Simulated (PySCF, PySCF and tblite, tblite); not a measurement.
# C₆H₁₄O: conformers and averaged spectra, part 2 of 2

PySCF and tblite. Atoms count from 0. Earlier steps stand in the parts before.

## (9) Couplings, conformer 1: B3LYP/pcSseg-1+pcJ-1

The job: settings as JSON, then the geometry in Å.

```
{"job": {"xc": "B3LYP", "basis": {"default": "pcSseg-1", "H": "pcJ-1"}, "nuclei": ["H", "F", "P", "Si", "B"], "kind": "j"}, "charge": 0, "multiplicity": 1}
C     -1.920007     0.633183     0.852219
C     -1.167917    -0.303693    -0.082249
C     -1.965909    -0.642005    -1.325782
O      0.040101     0.285924    -0.512682
C      1.144890     0.148076     0.354849
C      2.056541     1.333373     0.106882
C      1.847187    -1.182071     0.122697
H     -2.861746     0.179985     1.196745
H     -1.319978     0.877425     1.741926
H     -2.154421     1.574115     0.330792
H     -0.949087    -1.246025     0.460434
H     -2.170048     0.274636    -1.900652
H     -2.926089    -1.112404    -1.067102
H     -1.397101    -1.327430    -1.970340
H      0.798273     0.187794     1.407703
H      1.520971     2.274583     0.297401
H      2.945708     1.293730     0.753553
H      2.388293     1.337538    -0.943044
H      2.708248    -1.300783     0.797910
H      1.166440    -2.029699     0.294663
H      2.206736    -1.239309    -0.916392
```

Output:

```text
coarse grid: 16288 points
cycle   1  E = -312.0978130870  dE =  4.497e-01  |g| = 7.484e-01  |ddm| = 3.257e+00
cycle   2  E = -311.9643516050  dE =  1.335e-01  |g| = 1.114e+00  |ddm| = 1.833e+00
cycle   3  E = -312.2142582484  dE = -2.499e-01  |g| = 1.535e-01  |ddm| = 1.338e+00
cycle   4  E = -312.2185787332  dE = -4.320e-03  |g| = 4.022e-02  |ddm| = 1.331e-01
cycle   5  E = -312.2189338285  dE = -3.551e-04  |g| = 5.110e-03  |ddm| = 3.186e-02
cycle   6  E = -312.2189390908  dE = -5.262e-06  |g| = 1.735e-03  |ddm| = 6.944e-03
final grid: 153664 points
cycle   7  E = -312.2877564497  dE = -6.054e-05  |g| = 9.224e-03  |ddm| = 2.890e-02
cycle   8  E = -312.2877424214  dE =  1.403e-05  |g| = 1.232e-02  |ddm| = 1.513e-02
cycle   9  E = -312.2877762406  dE = -3.382e-05  |g| = 1.287e-03  |ddm| = 8.416e-03
cycle  10  E = -312.2877765402  dE = -2.996e-07  |g| = 2.602e-04  |ddm| = 1.385e-03
cycle  11  E = -312.2877765537  dE = -1.343e-08  |g| = 4.562e-05  |ddm| = 3.060e-04
cycle  12  E = -312.2877765541  dE = -4.443e-10  |g| = 1.709e-05  |ddm| = 6.646e-05
converged SCF energy = -312.2877765541

Indirect spin-spin couplings (Hz)
  i      j    bonds     total        FC       PSO       DSO        SD
  7 H    8 H    2    -14.492   -14.424     2.230    -2.297         -
  7 H    9 H    2    -13.737   -13.647     2.278    -2.368         -
  7 H   10 H    3      1.910     1.943     0.083    -0.116         -
  7 H   11 H    4     -0.359    -0.215     0.472    -0.616         -
  7 H   12 H    4      0.727     0.591    -1.012     1.148         -
  7 H   13 H    4      0.157     0.394     1.268    -1.505         -
  7 H   14 H    5     -0.153    -0.079     0.388    -0.462         -
  8 H    9 H    2    -13.412   -13.354     2.129    -2.187         -
  8 H   10 H    3      4.266     4.316     0.048    -0.098         -
  8 H   11 H    4     -0.555    -0.316     1.274    -1.512         -
  8 H   12 H    4      0.177     0.411     1.257    -1.491         -
  8 H   13 H    4      3.503     3.760     1.535    -1.792         -
  9 H   10 H    3     13.045    13.451     2.221    -2.627         -
  9 H   12 H    4     -0.338    -0.214     0.384    -0.507         -
  9 H   13 H    4     -0.501    -0.264     1.315    -1.552         -
  9 H   20 H    6     -0.175    -0.013     0.845    -1.008         -
 10 H   11 H    3     13.649    14.066     2.241    -2.658         -
 10 H   12 H    3      2.454     2.514     0.124    -0.183         -
 10 H   13 H    3      4.624     4.665     0.003    -0.045         -
 10 H   15 H    5     -0.195    -0.005     0.931    -1.121         -
 10 H   16 H    5     -0.283    -0.124     0.855    -1.014         -
 10 H   18 H    5     -0.150    -0.076     0.389    -0.463         -
 11 H   12 H    2    -13.900   -13.804     2.292    -2.388         -
 11 H   13 H    2    -13.801   -13.717     2.188    -2.271         -
 12 H   13 H    2    -13.539   -13.424     2.351    -2.466         -
 12 H   14 H    5     -0.286    -0.127     0.853    -1.013         -
 12 H   16 H    6      0.270     0.424     0.880    -1.034         -
 13 H   14 H    5     -0.196    -0.006     0.932    -1.122         -
 14 H   15 H    3      4.660     4.700    -0.003    -0.038         -
 14 H   16 H    3      2.432     2.492     0.126    -0.186         -
 14 H   17 H    3     13.644    14.061     2.241    -2.658         -
 14 H   18 H    3      1.913     1.946     0.083    -0.116         -
 14 H   19 H    3      4.270     4.320     0.049    -0.100         -
 14 H   20 H    3     13.061    13.468     2.221    -2.627         -
 15 H   16 H    2    -13.539   -13.424     2.349    -2.464         -
 15 H   17 H    2    -13.805   -13.722     2.187    -2.270         -
 15 H   18 H    4      0.155     0.392     1.266    -1.503         -
 15 H   19 H    4      3.504     3.760     1.535    -1.792         -
 15 H   20 H    4     -0.501    -0.264     1.316    -1.553         -
 16 H   17 H    2    -13.892   -13.796     2.292    -2.388         -
 16 H   18 H    4      0.730     0.593    -1.015     1.152         -
 16 H   19 H    4      0.186     0.419     1.257    -1.491         -
 16 H   20 H    4     -0.337    -0.214     0.380    -0.503         -
 17 H   18 H    4     -0.357    -0.213     0.475    -0.619         -
 17 H   19 H    4     -0.558    -0.319     1.274    -1.513         -
 18 H   19 H    2    -14.483   -14.415     2.230    -2.298         -
 18 H   20 H    2    -13.739   -13.649     2.277    -2.366         -
 19 H   20 H    2    -13.411   -13.352     2.130    -2.189         -
```

Run time: 28 s. Hardware: 1 thread of AMD EPYC 9B45, shared host; peak memory 1.2 GiB.

This run: HOMO -6.91 eV, LUMO 1.02 eV; dipole 1.20 D.

## (10) Couplings, conformer 2: B3LYP/pcSseg-1+pcJ-1

The job: settings as JSON, then the geometry in Å.

```
{"job": {"xc": "B3LYP", "basis": {"default": "pcSseg-1", "H": "pcJ-1"}, "nuclei": ["H", "F", "P", "Si", "B"], "kind": "j"}, "charge": 0, "multiplicity": 1}
C      1.790837    -1.094332     0.781743
C      0.969884     0.086074     0.289460
C      1.834163     1.283946    -0.067079
O      0.245590    -0.310791    -0.860784
C     -1.164365    -0.267244    -0.810841
C     -1.700302     1.148896    -0.641809
C     -1.744563    -1.237100     0.211029
H      1.138687    -1.937376     1.051777
H      2.471002    -1.433829    -0.014264
H      2.393305    -0.824505     1.662551
H      0.273396     0.386078     1.094630
H      2.442353     1.609581     0.790777
H      1.212257     2.130214    -0.393488
H      2.511220     1.022008    -0.894752
H     -1.463193    -0.619679    -1.812519
H     -2.795192     1.164067    -0.751886
H     -1.463385     1.560260     0.352299
H     -1.267368     1.814802    -1.402672
H     -2.839466    -1.290518     0.116000
H     -1.335224    -2.245758     0.055785
H     -1.518555    -0.927851     1.243568
```

Output:

```text
coarse grid: 16288 points
cycle   1  E = -312.0940368502  dE =  4.411e-01  |g| = 7.454e-01  |ddm| = 3.257e+00
cycle   2  E = -311.9778585428  dE =  1.162e-01  |g| = 1.075e+00  |ddm| = 1.746e+00
cycle   3  E = -312.2095347009  dE = -2.317e-01  |g| = 1.492e-01  |ddm| = 1.252e+00
cycle   4  E = -312.2135668200  dE = -4.032e-03  |g| = 3.962e-02  |ddm| = 1.287e-01
cycle   5  E = -312.2139092189  dE = -3.424e-04  |g| = 6.236e-03  |ddm| = 3.270e-02
cycle   6  E = -312.2139161574  dE = -6.939e-06  |g| = 2.259e-03  |ddm| = 7.872e-03
final grid: 153664 points
cycle   7  E = -312.2833516252  dE = -6.584e-05  |g| = 1.000e-02  |ddm| = 3.528e-02
cycle   8  E = -312.2833326725  dE =  1.895e-05  |g| = 1.381e-02  |ddm| = 1.676e-02
cycle   9  E = -312.2833745902  dE = -4.192e-05  |g| = 1.398e-03  |ddm| = 9.637e-03
cycle  10  E = -312.2833749395  dE = -3.493e-07  |g| = 2.879e-04  |ddm| = 1.488e-03
cycle  11  E = -312.2833749559  dE = -1.637e-08  |g| = 5.765e-05  |ddm| = 3.498e-04
cycle  12  E = -312.2833749565  dE = -6.625e-10  |g| = 2.147e-05  |ddm| = 7.298e-05
converged SCF energy = -312.2833749565

Indirect spin-spin couplings (Hz)
  i      j    bonds     total        FC       PSO       DSO        SD
  7 H    8 H    2    -13.824   -13.762     2.139    -2.200         -
  7 H    9 H    2    -13.669   -13.583     2.268    -2.354         -
  7 H   10 H    3      4.843     4.864    -0.082     0.061         -
  7 H   11 H    4      0.227     0.455     1.238    -1.467         -
  7 H   12 H    4      3.425     3.676     1.516    -1.767         -
  7 H   13 H    4     -0.553    -0.318     1.295    -1.530         -
  7 H   17 H    6     -0.175    -0.004     0.870    -1.041         -
  7 H   19 H    6      0.339     0.012    -1.755     2.081         -
  7 H   20 H    6      0.278     0.055    -1.330     1.553         -
  8 H    9 H    2    -13.835   -13.747     2.272    -2.360         -
  8 H   10 H    3     13.497    13.901     2.187    -2.591         -
  8 H   11 H    4     -0.324    -0.195     0.416    -0.545         -
  8 H   12 H    4     -0.546    -0.311     1.298    -1.533         -
  8 H   17 H    6     -0.167    -0.023     0.691    -0.835         -
  8 H   18 H    6     -0.203    -0.027     0.945    -1.122         -
  9 H   10 H    3      2.121     2.161     0.066    -0.106         -
  9 H   11 H    4      0.852     0.704    -1.068     1.216         -
  9 H   12 H    4      0.205     0.433     1.234    -1.463         -
  9 H   13 H    4     -0.323    -0.192     0.431    -0.562         -
  9 H   17 H    6     -0.153    -0.002     0.793    -0.944         -
 10 H   11 H    3      2.074     2.115     0.075    -0.116         -
 10 H   12 H    3      4.913     4.932    -0.091     0.071         -
 10 H   13 H    3     13.481    13.885     2.187    -2.591         -
 10 H   14 H    4     -1.091    -0.770     1.564    -1.886         -
 10 H   15 H    5     -0.237    -0.131     0.544    -0.650         -
 10 H   18 H    5     -0.238    -0.131     0.553    -0.660         -
 11 H   12 H    2    -13.658   -13.572     2.267    -2.353         -
 11 H   13 H    2    -13.820   -13.732     2.271    -2.359         -
 11 H   19 H    6     -0.152    -0.001     0.791    -0.942         -
 12 H   13 H    2    -13.819   -13.758     2.137    -2.198         -
 12 H   16 H    6      0.282     0.054    -1.356     1.584         -
 12 H   17 H    6      0.339     0.018    -1.731     2.052         -
 12 H   19 H    6     -0.175    -0.004     0.870    -1.040         -
 13 H   15 H    6     -0.203    -0.027     0.946    -1.122         -
 13 H   19 H    6     -0.166    -0.022     0.691    -0.835         -
 14 H   15 H    3      3.273     3.320     0.100    -0.148         -
 14 H   16 H    3     14.545    14.968     2.232    -2.655         -
 14 H   17 H    3      4.122     4.178     0.097    -0.153         -
 14 H   18 H    3      3.377     3.422     0.087    -0.132         -
 14 H   19 H    3      4.014     4.073     0.111    -0.170         -
 14 H   20 H    3     14.564    14.988     2.232    -2.656         -
 15 H   16 H    2    -14.859   -14.808     2.128    -2.179         -
 15 H   17 H    2    -14.412   -14.317     2.273    -2.368         -
 15 H   18 H    4      0.766     0.621    -1.036     1.181         -
 15 H   19 H    4      0.236     0.466     1.250    -1.480         -
 15 H   20 H    4     -0.336    -0.215     0.354    -0.474         -
 16 H   17 H    2    -12.800   -12.750     2.091    -2.142         -
 16 H   18 H    4     -0.338    -0.213     0.379    -0.503         -
 16 H   19 H    4     -0.546    -0.310     1.268    -1.505         -
 16 H   20 H    4     -0.173    -0.336    -1.161     1.324         -
 17 H   18 H    4      0.201     0.430     1.245    -1.474         -
 17 H   19 H    4      3.397     3.654     1.513    -1.770         -
 17 H   20 H    4     -0.537    -0.299     1.273    -1.510         -
 18 H   19 H    2    -14.448   -14.353     2.273    -2.367         -
 18 H   20 H    2    -14.861   -14.810     2.131    -2.183         -
 19 H   20 H    2    -12.801   -12.750     2.094    -2.145         -
```

Run time: 29 s. Hardware: 1 thread of AMD EPYC 9B45, shared host; peak memory 1.1 GiB.

This run: HOMO -6.85 eV, LUMO 1.00 eV; dipole 1.26 D.

## (11) The ensemble: properties at wB97X-D/pcSseg-1 in chloroform

The job: settings as JSON, then the geometry in Å.

```
{"job": {"study": "conf", "smiles": "CC(C)OC(C)C", "search": {"seed": 4587, "n_embed": 90, "ff_keep": 18, "window": 3.0, "nmax": 8, "temps": [220, 260, 298.15, 340, 380], "t_ref": 298.15, "order": 0.001, "geom": true}, "level": {"nmr": {"xc": "wB97X-D", "basis": "pcSseg-1", "solvent": "chloroform"}, "sp": {"xc": "PBE0", "basis": "def2-TZVP", "solvent": "chloroform"}, "j": {"xc": "B3LYP", "basis": {"default": "pcSseg-1", "H": "pcJ-1"}, "nuclei": ["H", "F", "P", "Si", "B"], "top": 4}}, "kind": "conf"}, "charge": 0, "multiplicity": 1}
C     -1.920007     0.633183     0.852219
C     -1.167917    -0.303693    -0.082249
C     -1.965909    -0.642005    -1.325782
O      0.040101     0.285924    -0.512682
C      1.144890     0.148076     0.354849
C      2.056541     1.333373     0.106882
C      1.847187    -1.182071     0.122697
H     -2.861746     0.179985     1.196745
H     -1.319978     0.877425     1.741926
H     -2.154421     1.574115     0.330792
H     -0.949087    -1.246025     0.460434
H     -2.170048     0.274636    -1.900652
H     -2.926089    -1.112404    -1.067102
H     -1.397101    -1.327430    -1.970340
H      0.798273     0.187794     1.407703
H      1.520971     2.274583     0.297401
H      2.945708     1.293730     0.753553
H      2.388293     1.337538    -0.943044
H      2.708248    -1.300783     0.797910
H      1.166440    -2.029699     0.294663
H      2.206736    -1.239309    -0.916392
```

Output:

```text
conformer  sym    E(xTB)   E(DFT)   G(298.15 K)  weight  dipole/D
    1     C2      0.000    0.000    0.000   0.9839    1.520
    2     Cs      0.438    2.133    2.438   0.0161    1.579

mean shielding (ppm) by class
class atoms           220 K      260 K   298.15 K      340 K      380 K
  0 C  0,2,5        161.122    161.121    161.119    161.116    161.113
  1 C  1,4          116.912    116.925    116.943     116.97    116.999
  2 O  3            249.786    249.829    249.888    249.972    250.067
  3 H  7,8,9         30.291     30.291     30.291     30.291     30.291
  4 H  10,14         28.106     28.105     28.103     28.099     28.096
```

The search (ETKDG and KDG, MMFF94s, GFN2-xTB) embedded 90 structures, kept 3 distinct ones after the force field and 2 after xTB; 2 were carried on (window 3.0 kcal/mol at the search's own energies). Energies: PBE0/def2-TZVP in chloroform with D3(BJ).

The conformers at 298 K:

| no. | group | mirror pair | ΔE xTB | ΔE DFT | ΔG | weight (%) | μ (D) | C0–C1–O3–C4 (°) | C1–O3–C4–C5 (°) | A, B, C (GHz) |
| --- | --- | --- | --- | --- | --- | --- | --- | --- | --- | --- |
| 1 | C2 | yes | 0.00 | 0.00 | 0.00 | 98.4 | 1.52 | 84 | -153 | 4.10, 1.57, 1.38 |
| 2 | Cs | no | 0.44 | 2.13 | 2.44 | 1.6 | 1.58 | 119 | 64 | 3.72, 1.88, 1.44 |

Energies in kcal/mol. ΔG holds xTB vibrations and rotation, symmetry numbers and mirror pairs.

Weights (%) by temperature:

| no. | 220 K | 260 K | 298 K | 340 K | 380 K |
| --- | --- | --- | --- | --- | --- |
| 1 | 99.6 | 99.1 | 98.4 | 97.4 | 96.3 |
| 2 | 0.4 | 0.9 | 1.6 | 2.6 | 3.7 |

How the weights hang on the way they are made:

```csv
scheme,1,2,mean μ (D)
DFT free energy,98,2,1.52
"DFT energy, symmetry counted",97,3,1.52
DFT energy alone,97,3,1.52
"xTB energy, symmetry counted",68,32,1.54
xTB free energy,78,22,1.53
lowest conformer only,100,0,1.52
equal weights,50,50,1.55
conformers found from three starts alone,100,0,1.52
```

Shifts against references run at the same level (13C TMS 185.3, 17O H2O 339.6, 1H TMS 31.36 ppm of shielding), by class of atoms, at 298 K:

```
                atoms                        environment  no. 1  no. 2  average  measured
               C1, C4                 sp3 CH bonded to O   68.4   65.7     68.3      68.5
       C0, C2, C5, C6                      methyl carbon   24.2   24.4     24.2      23.0
             H10, H14  hydrogen on an sp3 CH bonded to O   3.25   3.57     3.26         –
H7, H8, H9 and 9 more        hydrogen on a methyl carbon   1.07   1.08     1.07         –
                   O3                       ether oxygen   89.9   81.4     89.7         –
```

Measured: solution, not stated per compound (mostly CDCl3 or CCl4); Pretsch, Buehlmann, Badertscher, Structure Determination of Organic Compounds, 4th ed. (2009).

Couplings (Hz, B3LYP/pcSseg-1+pcJ-1; one pair named for each class, the eight largest averages at most for each number of bonds), from conformers that hold 100 % of the weight:

| pair | bonds | no. 1 | no. 2 | average |
| --- | --- | --- | --- | --- |
| H7–H8 | 2 | -13.8 | -13.9 | -13.8 |
| H7–H10 | 3 | 6.7 | 7.1 | 6.7 |

Effective distances for nuclear Overhauser effects, ⟨r⁻⁶⟩^(−1/6) as a mean over all pairs of two classes, so longer than the nearest pair where a class holds remote atoms (Å): H7···H10 2.75.

## (12) Summary of results

The summary covers parts 1 to 2.

```
                                            quantity                                                value
                                          conformers  2; the first in weight is no. 1 (C2), 98 % at 298 K
                             root-mean-square dipole                                               1.52 D
averaged 13C shifts (wB97X-D/pcSseg-1 in chloroform)                                       68.3, 24.2 ppm
 averaged 1H shifts (wB97X-D/pcSseg-1 in chloroform)                                       3.26, 1.07 ppm
```

Conformer 1 leads with 98 % at 298 K, and its share goes from 100 % at 220 K to 96 % at 380 K. Against 2 measured 13C shifts the average misses by 0.7 ppm, the leading conformer alone by 0.6 ppm. Vibration is missing from the shifts, so part of that gap is not the functional's.
